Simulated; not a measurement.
# Ti2AlC: the cell at several levels of theory

Cell and atoms of Ti2AlC, database structure are relaxed in turn with PBE and r2SCAN.

The runs shown are made with an electronic-structure code. PAW datasets, plane waves, zero pressure. Calculated at 0 K for a non-magnetic cell.

2 further runs of the same task are left out: 2 set aside as unsound or not needed.

## 1. The system as given

Space group P6_3/mmc (No. 194), hexagonal; a = 3.057 Å, c = 13.686 Å in the conventional setting, 13.85 Å³ an atom. Near Ti stand 3 C at 2.11 Å and 3 Al at 2.88 Å; near Al stand 6 Ti at 2.88 Å and 6 Al at 3.06 Å; near C stand 6 Ti at 2.11 Å.

The structure in full:

```cif
data_structure
_symmetry_space_group_name_H-M 'P6_3/mmc'
_symmetry_Int_Tables_number 194
_cell_length_a 3.0574
_cell_length_b 3.0574
_cell_length_c 13.6860
_cell_angle_alpha 90.000
_cell_angle_beta 90.000
_cell_angle_gamma 120.000
_cell_volume 110.80
loop_
_atom_site_label
_atom_site_type_symbol
_atom_site_symmetry_multiplicity
_atom_site_Wyckoff_symbol
_atom_site_fract_x
_atom_site_fract_y
_atom_site_fract_z
_atom_site_occupancy
Ti1 Ti 4 f 0.33333 0.66667 0.08401 1
Al1 Al 2 d 0.33333 0.66667 0.75000 1
C1 C 2 a 0.00000 0.00000 0.00000 1
```

## 2. Relaxing with PBE

The input, input.yaml:

```yaml
crystal:
  lattice:
    - [3.0574483753, 0.0, 0.0]
    - [-1.5287241876, 2.6478279638, 0.0]
    - [0.0, 0.0, 13.68598019]
  atoms:
    - { symbol: Ti, position: [0.33333333, 0.66666667, 0.08401311] }
    - { symbol: Ti, position: [0.66666667, 0.33333333, 0.58401311] }
    - { symbol: Ti, position: [0.66666667, 0.33333333, 0.91598689] }
    - { symbol: Ti, position: [0.33333333, 0.66666667, 0.41598689] }
    - { symbol: Al, position: [0.33333333, 0.66666667, 0.75] }
    - { symbol: Al, position: [0.66666667, 0.33333333, 0.25] }
    - { symbol: C, position: [0.0, 0.0, 0.0] }
    - { symbol: C, position: [0.0, 0.0, 0.5] }
kpoints:
  mp_grid: { grid: [12, 12, 2] }
hamiltonian:
  xc: pbe
scf:
  occupations: { method: fermi_dirac, width: 0.02 }
relax:
  f_tol: 0.005
  cell: {}
output:
  write_density: true
  write_potential: true
  elf: true
  volumetric_format: npy
```

Started as:

```sh
$ dft run input.yaml --threads 4 --pin off --max-ram 9216MiB --backend cpu --events-out ev --progress --plain --runs-dir out
```

What it wrote, shortened:

```text
Warning: RAYON_NUM_THREADS=4 ignored (pool sized by the plan → 4); use --threads N
[...]
Pseudopotentials: kind: paw
Pseudopotential: Ti, paw, valence charge 12, recommended cutoff 420 eV (normal), Ti.paw
Pseudopotential: Al, paw, valence charge 3, recommended cutoff 420 eV (normal), Al.paw
Pseudopotential: C, paw, valence charge 4, recommended cutoff 420 eV (normal), C.paw
Functional definition: PBE
[...]
Crystal: 8 atoms, lattice volume = 110.796 Å³
Basis set: ecut = 420 eV, 2157 PW (Γ), exchange–correlation on 48×48×192 points (8 copies of the dense FFT grid, shifted against one another)
Bands: 39, of which v1, the nominal top of the filled ones, is band 31 counted from 1 (30 counted from 0)
Symmetry: 24 space group operations
Space group: P63/mmc (ITA 194), of the structure as read, at distance tolerance 4.8e-5 Å
k-points: 38 of 288
[...]
SCF iter   1: F=—  HF=-11581.279450 eV  |F-HF|=—  |Δ(HF+E_count)|=         —  Δρ=4.26e-3  dr2=2.18e-2  ethr=1.77e-3  ⟨swp⟩=6.1  Hψ=6049  notcnv=0
[...]
relax step   1: F+E_penalty+E_count = -11581.27402912 eV  Δ(F+E_penalty+E_count) = +0.000e0 eV  max|allowed force component| = 1.478e-1 eV/Å  Δτ_max = 0.0000 Å  P = +1.074 GPa  Ω = 110.796 Å³  (6 SCF iters, dr2 threshold 1.00e-7 eV, accepted)
[...]
  atom   3  Ti     0.00000000     0.00000000    -0.00065799
  atom   4  Ti     0.00000000     0.00000000    -0.00065799
  atom   5  Al     0.00000000     0.00000000    -0.00000000
  atom   6  Al    -0.00000000    -0.00000000     0.00000000
  atom   7  C     -0.00000000     0.00000000     0.00000000
  atom   8  C     -0.00000000    -0.00000000     0.00000000
[...]
--- Stress (GPa, compression-positive) ---
        0.015990       0.000000       0.000000
        0.000000       0.015990      -0.000000
        0.000000      -0.000000       0.017185
  P = ⅓ Tr σ = 0.0164 GPa (0.164 kbar)
--- Band table (eV; the first three rows and the last of 38) ---
[...]
--- Relaxed structure (4 steps of the walk, 3 accepted, 1 SCFs on fresh bases) ---
  F+E_penalty+E_count = -11581.28097320 eV   max|allowed force component| = 6.580e-4 eV/Å   (the final SCF, on the basis selected at the relaxed cell)
  cell:  # Å, volume = 111.9196 Å³
    - [3.065943038786871, -2.8947710173161386e-11, 0.0]
    - [-1.532971519368366, 2.6551845581599625, 0.0]
    - [0.0, 0.0, 13.748245415836456]
  atoms:
    - { symbol: Ti, position: [0.3333333333333333, 0.6666666666666665, 0.083218654080801] }
    - { symbol: Ti, position: [0.6666666666666665, 0.3333333333333332, 0.583218654080801] }
    - { symbol: Ti, position: [0.6666666666666665, 0.3333333333333332, 0.9167813459191991] }
    - { symbol: Ti, position: [0.3333333333333333, 0.6666666666666665, 0.416781345919199] }
    - { symbol: Al, position: [0.3333333333333333, 0.6666666666666665, 0.75] }
    - { symbol: Al, position: [0.6666666666666665, 0.3333333333333332, 0.25] }
    - { symbol: C, position: [-9.450527926207164e-37, -4.9248481560861587e-36, 0.0] }
    - { symbol: C, position: [8.975308832067692e-36, 1.136503420730743e-36, 0.5] }
```

It took 13 s on 4 threads of Arm Neoverse V1, shared host; peak memory 0.55 GiB.

The path of the relaxation:

```tsv
step	energy change (meV/atom)	largest force (eV/Å)	pressure (GPa)	volume (Å³/atom)
1	0.0	0.1478	1.07	13.850
2*	0.3	0.1802	-0.88	14.128
3	-0.8	0.0051	0.07	13.982
4	-0.8	0.0007	0.01	13.990
5	-0.9	0.0007	0.02	13.990
```

A star marks a trial step that the optimiser took back.

Step 5 solves the same cell on a plane-wave basis chosen anew, so the energy can jump there without a move.

The table lists every geometry solved, with passes on a fresh basis, whose energies don't compare exactly with the rows above.

|  | before | after | change |
| --- | --- | --- | --- |
| a (Å) | 3.057 | 3.066 | +0.28 % |
| c (Å) | 13.686 | 13.748 | +0.45 % |
| volume (Å³/atom) | 13.850 | 13.990 | +1.01 % |
| shortest distance (Å) | 2.107 | 2.108 | +0.05 % |
| space group | P6_3/mmc | P6_3/mmc | same |

Density in a lattice plane of the grid's cell (edges 3.07 and 13.75 Å, at 0.333 of the third edge), which holds Ti and Al.

Values in e/Å³, 12 rows by 6 columns:
```
0.33 0.20 0.38 4.95 9.90 4.98
0.17 0.17 0.17 0.18 0.21 0.18
0.18 0.17 0.18 0.17 0.16 0.17
0.17 0.17 0.17 0.17 0.19 0.17
0.33 0.20 0.38 4.95 9.90 4.98
0.45 0.60 0.44 0.27 0.25 0.27
0.33 0.69 0.38 0.17 0.15 0.17
0.17 0.14 0.17 0.22 0.25 0.22
0.18 0.16 0.18 0.10 0.07 0.11
0.17 0.14 0.17 0.22 0.25 0.22
0.33 0.69 0.38 0.17 0.15 0.17
0.45 0.61 0.44 0.26 0.23 0.27
```
Columns run along the first of these edges and rows up along the second, over one cell in 6 and 12 even steps from the bottom left corner. Atoms in the plane (fractional): Ti at (0.67, 0.58), Ti at (0.67, 0.92), Al at (0.67, 0.25).

ELF in the same plane.

Ten even steps from '0' (0.05) to '9' (0.84):
```
262565
021727
262021
777545
646777
777545
262010
021727
262665
786102
122232
011252
202898
757757
666040
757757
212898
011252
222232
787102
```
Columns run along the first of these edges and rows up along the second, over one cell in 6 and 20 even steps from the bottom left corner. Atoms in the plane (fractional): Ti at (0.67, 0.58), Ti at (0.67, 0.92), Al at (0.67, 0.25).

Both are smooth fields of the valence electrons: close to the nuclei they are not physical.

The highest ELF values outside the cores: 0.88 beside Al, off the lines to its neighbours, 1.1 Å from Al; 0.80 in the shell around C, 0.7 Å from C; 0.79 beside C, off the lines to its neighbours, 0.8 Å from C.

(Continued in part 2 of 2.)
